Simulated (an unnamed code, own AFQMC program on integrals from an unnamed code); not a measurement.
**SiGeH2 (triplet): quantum Monte Carlo beside coupled cluster at distance Si1–Ge2 = 6.379 Å, cc-pVDZ**

How near does AFQMC come to the top of the ladder for SiGeH2 (triplet)?

The runs use the unnamed code, Gaussian basis, and an in-house AFQMC program on its integrals; all values are calculated; cc-pVDZ, frozen cores.

The runs, in order: PBE (unrestricted); r2SCAN (unrestricted); PBE0 (unrestricted); B3LYP (unrestricted); wB97M-V (unrestricted); B2PLYP (unrestricted); CCSD(T) on UHF; CCSDT(Q) on UHF; Phaseless AFQMC, CISD trial on UHF; Phaseless AFQMC, single-determinant trial on UHF.

1 further run of the same task is left out (it didn't finish). Runs told in other sessions of the task aren't counted.

### Step 1. The system

The geometry derives from a PBE0/def2-TZVP stationary point (not a proven minimum). One bond is set to the value named and the two fragments are kept rigid. No spin-orbit coupling is included. The filled d shell of Ge may be among the frozen orbitals whatever the setting's name suggests.

4 atoms, charge 0, spin multiplicity 3.

Atoms are counted from 1 here; the program's logs count them from 0.

Bond lengths: Si1–H3 1.514 Å, Ge2–H4 1.581 Å.

As a file:

```tsv
atom	x (Å)	y (Å)	z (Å)
Si1	0.0000	-0.2394	3.1496
Ge2	0.0000	0.2947	-3.2070
H3	0.0000	1.1680	3.7065
H4	0.0000	-1.2233	-3.6491
```

### Step 2. PBE (unrestricted)

in.yaml

```yaml
crystal:
  periodic: [false, false, false]
  atoms:
    - {symbol: Si, position_ang: [0.000000, -0.239387, 3.149599]}
    - {symbol: Ge, position_ang: [0.000000, 0.294745, -3.206999]}
    - {symbol: H, position_ang: [0.000000, 1.167984, 3.706480]}
    - {symbol: H, position_ang: [0.000000, -1.223342, -3.649080]}
basis:
  gaussian: {orbitals: cc-pVDZ}
magnetization: {spin_polarized: true, initial_magnetization: 2}
hamiltonian: {xc: {name: PBE}}
output: {orbitals: {seedname: orbitals}}
```

On the command line:

```console
$ dft run in.yaml --threads 1 --pin off --events-out ev --progress --plain --max-ram 1382MiB
```

Output:

```text
Functional definition: PBE
  name "PBE"
  cite "Perdew, Burke & Ernzerhof, Phys. Rev. Lett. 77, 3865 (1996) doi:10.1103/PhysRevLett.77.3865"
  parent pbe
  parameter kappa = 0.804
  parameter beta = 0.06672455060314922
  exchange = pbe_x(kappa = kappa, mu = beta*pi^2/3)
  correlation = pbe_c(beta = beta)
602 factors; integrals over basis functions are off by at most 1.2e-3 eV
mean field evaluation 1: about -64402.9748 eV, gradient 1.6e1 eV
mean field evaluation 2: about -64272.7486 eV, gradient 5.8e1 eV
mean field evaluation 4: about -64409.4010 eV, gradient 3.4e0 eV
mean field evaluation 8: about -64404.0016 eV, gradient 1.1e1 eV
mean field evaluation 16: about -64409.5388 eV, gradient 7.6e-2 eV
mean field evaluation 32: about -64404.1162 eV, gradient 1.1e1 eV
mean field evaluation 64: about -64409.5384 eV, gradient 8.4e-3 eV
mean field evaluation 96: about -64409.5384 eV, gradient 5.0e-3 eV
mean field evaluation 128: about -64409.5361 eV, gradient 7.6e-2 eV
mean field evaluation 160: about -64407.2934 eV, gradient 1.0e1 eV
mean field -64409.53989318 eV, -2367.0069327203 hartree, gradient 5.1e-6 eV, S^2 2.006295; 8 other end points of the search recorded, 0 dependent functions left out
reference -64409.53993673 eV, -2367.0069343206 hartree; 25, 23 occupied and 30, 32 virtual orbitals, 602 factors
Total energy: -64409.53993673 eV, -2367.0069343206 hartree
```

Wall time 14 s (1 thread of Intel Xeon 6975P-C (Granite Rapids), shared host).

From the report: ⟨S²⟩ of the determinant 2.006 (pure triplet: 2.00).

### Step 3. r2SCAN (unrestricted)

in.yaml, as its differences from that of step 2:

```diff
@@ -10,3 +10,2 @@
 magnetization: {spin_polarized: true, initial_magnetization: 2}
-hamiltonian: {xc: {name: PBE}}
-output: {orbitals: {seedname: orbitals}}
+hamiltonian: {xc: {name: r2SCAN}}
```

Launched as before.

Output (excerpt; [...] marks lines left out):

```text
Functional definition: r2SCAN
  name "r2SCAN"
  cite "Furness, Kaplan, Ning, Perdew & Sun, J. Phys. Chem. Lett. 11, 8208 (2020) doi:10.1021/acs.jpclett.0c02405"
  cite "Furness, Kaplan, Ning, Perdew & Sun, J. Phys. Chem. Lett. 11, 9248 (2020) doi:10.1021/acs.jpclett.0c03077"
  parent r2scan
[...]
602 factors; integrals over basis functions are off by at most 1.2e-3 eV
[...]
mean field -64421.03563949 eV, -2367.4293936048 hartree, gradient 3.0e-6 eV, S^2 2.012957; 13 other end points of the search recorded, 0 dependent functions left out
reference -64421.03565400 eV, -2367.4293941384 hartree; 25, 23 occupied and 30, 32 virtual orbitals, 602 factors
Total energy: -64421.03565400 eV, -2367.4293941384 hartree
```

It took 35 s on 1 thread of Intel Xeon 6975P-C (Granite Rapids), shared host.

From the report: ⟨S²⟩ of the determinant 2.013 (pure triplet: 2.00).

### Step 4. PBE0 (unrestricted)

in.yaml, as its differences from that of step 3:

```diff
@@ -10,2 +10,3 @@
 magnetization: {spin_polarized: true, initial_magnetization: 2}
-hamiltonian: {xc: {name: r2SCAN}}
+hamiltonian: {xc: {name: PBE0}}
+output: {orbitals: {seedname: orbitals}}
```

Launched as before.

Output (excerpt; [...] marks lines left out):

```text
Functional definition: PBE0
  name "PBE0"
  cite "Adamo & Barone, J. Chem. Phys. 110, 6158 (1999) doi:10.1063/1.478522"
  cite "Perdew, Burke & Ernzerhof, Phys. Rev. Lett. 77, 3865 (1996) doi:10.1103/PhysRevLett.77.3865"
  parent pbe
[...]
602 factors; integrals over basis functions are off by at most 1.2e-3 eV
[...]
mean field -64411.81288850 eV, -2367.0904637574 hartree, gradient 5.9e-6 eV, S^2 2.009131; 4 other end points of the search recorded, 0 dependent functions left out
reference -64411.81292122 eV, -2367.0904649601 hartree; 25, 23 occupied and 30, 32 virtual orbitals, 602 factors
Total energy: -64411.81292122 eV, -2367.0904649601 hartree
```

Wall time 3.7 s (1 thread of Intel Xeon 6975P-C (Granite Rapids), shared host).

From the report: ⟨S²⟩ of the determinant 2.009 (pure triplet: 2.00).

### Step 5. B3LYP (unrestricted)

in.yaml, as its differences from that of step 4:

```diff
@@ -10,3 +10,2 @@
 magnetization: {spin_polarized: true, initial_magnetization: 2}
-hamiltonian: {xc: {name: PBE0}}
-output: {orbitals: {seedname: orbitals}}
+hamiltonian: {xc: {name: B3LYP}}
```

Same command.

Output (excerpt; [...] marks lines left out):

```text
Functional definition: B3LYP
  name "B3LYP"
  cite "Stephens, Devlin, Chabalowski & Frisch, J. Phys. Chem. 98, 11623 (1994) doi:10.1021/j100096a001"
  cite "Becke, Phys. Rev. A 38, 3098 (1988) doi:10.1103/PhysRevA.38.3098"
  cite "Lee, Yang & Parr, Phys. Rev. B 37, 785 (1988) doi:10.1103/PhysRevB.37.785"
  cite "Vosko, Wilk & Nusair, Can. J. Phys. 58, 1200 (1980) doi:10.1139/p80-159"
[...]
602 factors; integrals over basis functions are off by at most 1.2e-3 eV
[...]
mean field -64424.40263733 eV, -2367.5531284933 hartree, gradient 2.7e-6 eV, S^2 2.006196; 11 other end points of the search recorded, 0 dependent functions left out
reference -64424.40292340 eV, -2367.5531390062 hartree; 25, 23 occupied and 30, 32 virtual orbitals, 602 factors
Total energy: -64424.40292340 eV, -2367.5531390062 hartree
```

Run time: 17 s. Hardware: 1 thread of Intel Xeon 6975P-C (Granite Rapids), shared host.

From the report: ⟨S²⟩ of the determinant 2.006 (pure triplet: 2.00).

### Step 6. wB97M-V (unrestricted)

in.yaml, as its differences from that of step 5:

```diff
@@ -10,2 +10,3 @@
 magnetization: {spin_polarized: true, initial_magnetization: 2}
-hamiltonian: {xc: {name: B3LYP}}
+hamiltonian: {xc: {name: wB97M-V}}
+output: {orbitals: {seedname: orbitals}}
```

The command is unchanged.

Output (excerpt; [...] marks lines left out):

```text
Functional definition: wB97M-V
  name "wB97M-V"
  cite "Mardirossian & Head-Gordon, J. Chem. Phys. 144, 214110 (2016) doi:10.1063/1.4952647"
  cite "Becke, J. Chem. Phys. 107, 8554 (1997) doi:10.1063/1.475007"
  cite "Vydrov & Van Voorhis, J. Chem. Phys. 133, 244103 (2010) doi:10.1063/1.3521275"
  # Of w^i u^j: cxij and so on, Table III.
[...]
  gx(w, u) = 1 - cx + cx01*u + cx10*w
  gss(w, u) = css00 + css04*u^4 + css10*w + css20*w^2 + css43*w^4*u^3
  gos(w, u) = cos00 + cos10*w + (cos20 + cos21*u)*w^2 + (cos60 + cos61*u)*w^6
[...]
      + integral(e_c_pw_mod_opposite_spin*gos(b97_w_opposite, b97_u_opposite)) + vv10(b, c)
602 factors; integrals over basis functions are off by at most 1.2e-3 eV
185 factors; integrals over basis functions are off by at most 9.3e-6 eV
[...]
mean field -64418.57536319 eV, -2367.3389801187 hartree, gradient 6.5e-6 eV, S^2 2.003720; 2 other end points of the search recorded, 0 dependent functions left out
reference -64418.57540854 eV, -2367.3389817852 hartree; 25, 23 occupied and 30, 32 virtual orbitals, 602 factors
Total energy: -64418.57540854 eV, -2367.3389817852 hartree
```

Run time: 17 s. Hardware: 1 thread of Intel Xeon 6975P-C (Granite Rapids), shared host; peak memory 0.28 GiB.

From the report: ⟨S²⟩ of the determinant 2.004 (pure triplet: 2.00).

### Step 7. B2PLYP (unrestricted)

in.yaml, as its differences from that of step 6:

```diff
@@ -10,3 +10,3 @@
 magnetization: {spin_polarized: true, initial_magnetization: 2}
-hamiltonian: {xc: {name: wB97M-V}}
-output: {orbitals: {seedname: orbitals}}
+hamiltonian: {xc: {name: B2PLYP}}
+correlation: {electrons: outside_noble_gas}
```

Same command.

Output (excerpt; [...] marks lines left out):

```text
Functional definition: B2PLYP
  name "B2PLYP"
  cite "Grimme, J. Chem. Phys. 124, 034108 (2006) doi:10.1063/1.2148954"
  cite "Becke, Phys. Rev. A 38, 3098 (1988) doi:10.1103/PhysRevA.38.3098"
  cite "Lee, Yang & Parr, Phys. Rev. B 37, 785 (1988) doi:10.1103/PhysRevB.37.785"
[...]
602 factors; integrals over basis functions are off by at most 1.2e-3 eV
[...]
mean field -64406.43880620 eV, -2366.8929698757 hartree, gradient 8.1e-10 eV, S^2 2.011873; 13 other end points of the search recorded, 0 dependent functions left out
19 core orbitals not correlated: weight in the atoms' cores, before any rotation towards them, 0.999 or more for the frozen orbitals, at most 0.000 for the correlated occupied ones
reference -64406.43898729 eV, -2366.8929765308 hartree; 6, 4 occupied and 30, 32 virtual orbitals, 602 factors
second order -4.38372861 eV of doubles, -0.00000000 eV of singles
Total energy: -64407.62259402 eV, -2366.9364732756 hartree
```

Run time: 19 s. Hardware: 1 thread of Intel Xeon 6975P-C (Granite Rapids), shared host.

From the report: ⟨S²⟩ of the determinant 2.012 (pure triplet: 2.00).

### Step 8. CCSD(T) on UHF

in.yaml, as its differences from that of step 7:

```diff
@@ -10,3 +10,2 @@
 magnetization: {spin_polarized: true, initial_magnetization: 2}
-hamiltonian: {xc: {name: B2PLYP}}
-correlation: {electrons: outside_noble_gas}
+correlation: {method: ccsd_t, electrons: outside_noble_gas, hamiltonian_folder: ham}
```

Same command.

Output (excerpt; [...] marks lines left out):

```text
Functional definition: HF
  name "HF"
  cite "Fock, Z. Phys. 61, 126 (1930) doi:10.1007/BF01340294"
  parent pbe
[...]
602 factors; integrals over basis functions are off by at most 1.2e-3 eV
[...]
mean field -64362.87427104 eV, -2365.2920027376 hartree, gradient 5.7e-10 eV, S^2 2.027463; 49 other end points of the search recorded, 0 dependent functions left out
determinant -64362.87427104 eV, -2365.2920027376 hartree, with singles and doubles -64367.53951499 eV, -2365.4634472906 hartree
determinant -64362.87308963 eV, -2365.2919593217 hartree, with singles and doubles -64367.53861448 eV, -2365.4634141976 hartree
determinant -64362.86451764 eV, -2365.2916443066 hartree, with singles and doubles -64367.53154343 eV, -2365.4631543412 hartree
determinant -64362.86427442 eV, -2365.2916353686 hartree, with singles and doubles -64367.52998698 eV, -2365.4630971427 hartree
[...]
determinant -64362.87308963 eV, -2365.2919593217 hartree, with singles and doubles -64367.53871653 eV, -2365.4634179476 hartree
determinant -64362.86451764 eV, -2365.2916443066 hartree, with singles and doubles -64367.53165568 eV, -2365.4631584664 hartree
determinant -64362.86427442 eV, -2365.2916353686 hartree, with singles and doubles -64367.53065017 eV, -2365.4631215143 hartree
19 core orbitals not correlated: weight in the atoms' cores, before any rotation towards them, 1.000 or more for the frozen orbitals, at most 0.000 for the correlated occupied ones
reference -64362.87427104 eV, -2365.2920027376 hartree; 6, 4 occupied and 30, 32 virtual orbitals, 602 factors
second order -3.41504367 eV of doubles, -0.00000000 eV of singles
cycle   1  -4.66532787 eV  change    8.7e-6 eV  update   3.6e-6
cycle   2  -4.66532416 eV  change    3.7e-6 eV  update   2.5e-6
perturbative correction -0.08298618 eV, -0.0030496858 hartree
Total energy: -64367.62258137 eV, -2365.4664999238 hartree
```

It took 37 s on 1 thread of Intel Xeon 6975P-C (Granite Rapids), shared host.

From the report: ⟨S²⟩ of the determinant 2.027 (pure triplet: 2.00); correlation -4.7483 eV; T1 0.015; largest double amplitude 0.08.

This run also writes the integrals to the folder ham.

### Step 9. CCSDT(Q) on UHF

in.yaml, as its differences from that of step 8:

```diff
@@ -10,2 +10,2 @@
 magnetization: {spin_polarized: true, initial_magnetization: 2}
-correlation: {method: ccsd_t, electrons: outside_noble_gas, hamiltonian_folder: ham}
+correlation: {method: ccsdt_q, electrons: outside_noble_gas}
```

The command is unchanged.

Output (excerpt; [...] marks lines left out):

```text
Functional definition: HF
  name "HF"
  cite "Fock, Z. Phys. 61, 126 (1930) doi:10.1007/BF01340294"
  parent pbe
[...]
1005 factors; integrals over basis functions are off by at most 2.0e-7 eV
[...]
mean field -64362.87431429 eV, -2365.2920043270 hartree, gradient 5.2e-6 eV, S^2 2.027463; 48 other end points of the search recorded, 0 dependent functions left out
determinant -64362.87431429 eV, -2365.2920043270 hartree, with singles and doubles -64367.53957730 eV, -2365.4634495805 hartree
determinant -64362.87313372 eV, -2365.2919609417 hartree, with singles and doubles -64367.53867666 eV, -2365.4634164823 hartree
determinant -64362.86457698 eV, -2365.2916464874 hartree, with singles and doubles -64367.53162083 eV, -2365.4631571856 hartree
determinant -64362.86431413 eV, -2365.2916368278 hartree, with singles and doubles -64367.53004639 eV, -2365.4630993260 hartree
[...]
determinant -64362.87313372 eV, -2365.2919609417 hartree, with singles and doubles -64367.53877920 eV, -2365.4634202507 hartree
determinant -64362.86457698 eV, -2365.2916464874 hartree, with singles and doubles -64367.53173309 eV, -2365.4631613109 hartree
determinant -64362.86431413 eV, -2365.2916368278 hartree, with singles and doubles -64367.53070824 eV, -2365.4631236483 hartree
19 core orbitals not correlated: weight in the atoms' cores, before any rotation towards them, 1.000 or more for the frozen orbitals, at most 0.000 for the correlated occupied ones
reference -64362.87431429 eV, -2365.2920043270 hartree; 6, 4 occupied and 30, 32 virtual orbitals, 1005 factors
second order -3.41507997 eV of doubles, -0.00000000 eV of singles
cycle   1  -4.24873911 eV  change   -8.3e-1 eV  update   8.7e-2
[...]
cycle  42  -4.77464872 eV  change    1.0e-7 eV  update   1.2e-6
perturbative correction -0.00230278 eV, -0.0000846255 hartree
Total energy: -64367.65126579 eV, -2365.4675540566 hartree
```

Wall time 62 s (1 thread of Intel Xeon 6975P-C (Granite Rapids), shared host); peak memory 0.31 GiB.

From the report: ⟨S²⟩ of the determinant 2.027 (pure triplet: 2.00); correlation -4.7770 eV; T1 0.015; largest double amplitude 0.09.

### Step 10. Phaseless AFQMC, CISD trial on UHF

It reads the integrals that the CCSD(T) run on this determinant wrote.

On the command line:

```console
$ afqmc ham --method phaseless --trial cisd --walkers 60 --populations 1 --least-time 40 --time-step 0.005 --steps-per-block 50 --equilibration-blocks 40 --max-blocks 300 --target-error 0.00076 --factor-cut 1e-05 --start spin_pure --seed 716 --release-times 0.24,0.51,0.99,1.62,2.4 --release-step 0.03 --release-every 4 --taylor-order 6
```

Output:

```text
orbitals 36  electrons 6 4  factors 238 of 602
reference energy -2365.29200274 Eh
CCSD correlation -0.17144710 Eh in 14 cycles, weight of the determinant in the CISD state 0.8653
energy of the start -2365.462822 Eh
 block  time / (1/Eh)  mean weight  energy / Eh
     1     0.250  0.9984  -2365.460391
     2     0.500  1.0012  -2365.460763
     3     0.750  0.9984  -2365.461013
     4     1.000  0.9993  -2365.461693
     5     1.250  1.0006  -2365.464137
     6     1.500  1.0000  -2365.464084
     7     1.750  1.0023  -2365.464046
     8     2.000  0.9990  -2365.463618
     9     2.250  1.0016  -2365.465347
    10     2.500  0.9987  -2365.466215
    11     2.750  1.0007  -2365.466013
    16     4.000  1.0016  -2365.469386
    21     5.250  1.0016  -2365.469274
    26     6.500  0.9998  -2365.467034
    31     7.750  0.9990  -2365.466492
    36     9.000  0.9994  -2365.467492
    41    10.250  1.0020  -2365.467547
    46    11.500  0.9993  -2365.467402
    51    12.750  1.0002  -2365.469275
    56    14.000  0.9991  -2365.465762
    61    15.250  1.0009  -2365.472877
    66    16.500  0.9999  -2365.466529
    71    17.750  0.9981  -2365.467519
    76    19.000  0.9999  -2365.466224
    81    20.250  0.9988  -2365.464915
    86    21.500  0.9991  -2365.465882
    91    22.750  1.0016  -2365.466499
    96    24.000  1.0010  -2365.467640
   101    25.250  1.0008  -2365.471242
   106    26.500  0.9982  -2365.467001
   111    27.750  0.9990  -2365.467630
   116    29.000  1.0015  -2365.466356
   121    30.250  0.9997  -2365.462363
   126    31.500  1.0005  -2365.469337
   131    32.750  1.0022  -2365.468453
   136    34.000  1.0012  -2365.466463
   141    35.250  0.9990  -2365.464651
   146    36.500  0.9984  -2365.465753
   151    37.750  0.9998  -2365.463662
   156    39.000  0.9982  -2365.467896
   161    40.250  0.9986  -2365.468026
   166    41.500  1.0003  -2365.464764
   171    42.750  1.0007  -2365.464335
   176    44.000  0.9993  -2365.464602
   181    45.250  0.9993  -2365.469973
   186    46.500  1.0003  -2365.464252
   191    47.750  1.0000  -2365.470110
   196    49.000  0.9983  -2365.463924
blocks merged  error / Eh  count
     1  0.000191  160
     2  0.000245  80
     4  0.000286  40
     8  0.000323  20
    16  0.000409  10
released: time / (1/Eh)  energy / Eh  error  mean overlap
  0.24  -2365.467003  0.000315  1.0003
  0.51  -2365.467072  0.000327  1.0120
  0.99  -2365.467266  0.000302  1.0043
  1.62  -2365.467933  0.000347  0.9903
  2.40  -2365.467650  0.000485  0.9873
energy -2365.467159 +/- 0.000323 Eh
```

Energy -64367.6405 ± 0.0088 eV. The run doesn't count as converged. Caveats: constraint bias not in the error; halves of the run differ. The error still grows with block length (0.0078 to 0.0111 eV), so the bar may be too small.

### Step 11. Phaseless AFQMC, single-determinant trial on UHF

It reads the integrals that the CCSD(T) run on this determinant wrote.

On the command line:

```console
$ afqmc ham --method phaseless --trial hf --walkers 120 --populations 1 --least-time 40 --time-step 0.005 --steps-per-block 20 --equilibration-blocks 160 --max-blocks 600 --target-error 0.00228 --factor-cut 1e-05 --start spin_pure --seed 5603 --taylor-order 6
```

Output:

```text
orbitals 36  electrons 6 4  factors 238 of 602
reference energy -2365.29200274 Eh
CCSD correlation -0.17144710 Eh in 14 cycles, weight of the determinant in the CISD state 0.8653
energy of the start -2365.292314 Eh
 block  time / (1/Eh)  mean weight  energy / Eh
     1     0.100  1.0012  -2365.317260
     2     0.200  0.9989  -2365.337587
     3     0.300  1.0005  -2365.356648
     4     0.400  1.0020  -2365.369634
     5     0.500  1.0009  -2365.378694
     6     0.600  1.0017  -2365.390197
     7     0.700  1.0014  -2365.401256
     8     0.800  1.0012  -2365.406676
     9     0.900  0.9992  -2365.413401
    10     1.000  1.0005  -2365.417369
    15     1.500  0.9997  -2365.430140
    29     2.900  0.9988  -2365.449824
    43     4.300  1.0001  -2365.470615
    57     5.700  0.9995  -2365.452919
    71     7.100  1.0015  -2365.472746
    85     8.500  1.0007  -2365.493554
    99     9.900  1.0005  -2365.476294
   113    11.300  0.9995  -2365.457391
   127    12.700  1.0002  -2365.455577
   141    14.100  1.0009  -2365.520196
   155    15.500  1.0001  -2365.468672
   169    16.900  0.9999  -2365.452940
   183    18.300  0.9988  -2365.447934
   197    19.700  1.0016  -2365.480274
   211    21.100  1.0006  -2365.484375
   225    22.500  1.0002  -2365.450593
   239    23.900  1.0003  -2365.465268
   253    25.300  0.9991  -2365.468114
   267    26.700  1.0003  -2365.454287
   281    28.100  0.9999  -2365.446734
   295    29.500  0.9988  -2365.454988
   309    30.900  0.9994  -2365.484632
   323    32.300  1.0006  -2365.456909
   337    33.700  0.9994  -2365.452286
   351    35.100  1.0001  -2365.461860
   365    36.500  1.0005  -2365.448149
   379    37.900  0.9995  -2365.468305
   393    39.300  0.9996  -2365.453815
   407    40.700  1.0004  -2365.454145
   421    42.100  1.0002  -2365.467698
   435    43.500  0.9994  -2365.471106
   449    44.900  1.0003  -2365.466381
   463    46.300  0.9996  -2365.493061
   477    47.700  1.0012  -2365.451124
   491    49.100  0.9994  -2365.471022
   505    50.500  1.0007  -2365.457119
   519    51.900  1.0001  -2365.456350
   533    53.300  1.0002  -2365.496540
   547    54.700  1.0009  -2365.467008
blocks merged  error / Eh  count
     1  0.000554  400
     2  0.000733  200
     4  0.000969  100
     8  0.001237  50
    16  0.001498  25
    32  0.001779  12
energy -2365.462512 +/- 0.001498 Eh
```

Energy -64367.5141 ± 0.0408 eV. Caveats: constraint bias not in the error.

### Step 12. AFQMC on the ladder

On the UHF determinant, counted from CCSDT(Q) (a yardstick, not exact):

```tsv
level	energy (eV)	from CCSDT(Q) (kcal/mol)	statistical error (kcal/mol)
HF	-64362.8743	+110.16	
MP2	-64366.2893	+31.41	
CCSD	-64367.5396	+2.58	
CCSD(T)	-64367.6226	+0.66	
CCSDT(Q)	-64367.6513	0.00	
Phaseless AFQMC, single-determinant trial, step 0.005, 120 walkers	-64367.5141	+3.16	0.94
```

The functionals' totals stand on their own zeros and serve differences with other points: PBE -64409.540 eV; r2SCAN -64421.036 eV; PBE0 -64411.813 eV; B3LYP -64424.403 eV; wB97M-V -64418.575 eV; B2PLYP -64407.623 eV.

### Step 13. Outcome

```
                                                      quantity                  value
                                  CCSD(T) on UHF from CCSDT(Q)         +0.66 kcal/mol
Phaseless AFQMC, single-determinant trial on UHF from CCSDT(Q)  +3.16 ± 0.94 kcal/mol
```

What this shows: Error bars are statistical and leave out the constraint, the time step and what remains of the start.
